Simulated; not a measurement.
# VOs: single point with PBEsol

Crystal: VOs.

```
Os V
1.0
     2.76341    0.00000    0.00000
    -1.38171    2.39318    0.00000
     0.00000    0.00000    4.25802
Os V
1 1
Direct
  0.00000 0.00000 0.50000
  0.66667 0.33333 0.00000
```

The cell comes from a database or a generator and needn't be the stable form of this composition.

```json
{"Program": "unnamed code", "Task": "single point", "Functional": "PBEsol", "Potentials or basis": "built-in PAW", "Cutoff": "420 eV (not typed: the program's choice for these potentials)", "k mesh": "8 × 8 × 5", "Occupations": "fermi-dirac, width 0.05 eV", "Spin": "collinear spin, antiferromagnetic start", "Starting moments": "[1.0, -2.0] μB"}
```

* Pressure: -9.8 GPa
* Band gap on the k mesh: none (metal or under the smearing width)
* Net moment: -0.59 μB per cell
* Absolute moment: 0.64 μB per cell
* Site moments: Os +0.01; V -0.50 μB

Stress tensor (GPa, compression positive):
```
 -8.74   0.00   0.00
  0.00  -8.74   0.00
  0.00   0.00 -12.01
```

Levels at points of the mesh, in eV from the Fermi level:
Spin up:
| k point | band 12 | band 13 | band 14 | band 15 | band 16 | band 17 |
| --- | --- | --- | --- | --- | --- | --- |
| (0.00, 0.00, 0.00) | -1.96 | -0.06 | 0.01 | 0.01 | 0.62 | 0.62 |
| (0.00, -0.50, 0.00) | -1.59 | -1.45 | -0.19 | 0.42 | 2.73 | 3.25 |
Spin down:
```csv
k point,band 13,band 14,band 15,band 16,band 17,band 18
"(0.00, 0.00, 0.00)",-0.42,-0.10,-0.10,0.12,0.12,1.05
"(0.00, -0.50, 0.00)",-1.69,-0.45,0.06,2.47,2.97,3.24
```

Wall time 2.8 s on 2 threads of Arm Neoverse V1, with other jobs on the host, peak memory 0.33 GiB.

Caveat: the PAW data sets come from PBE, with cores solved anew for the run's functional, which leaves a small shift of forces and pressure. Spin-orbit coupling is left out, which matters for the levels of Os.
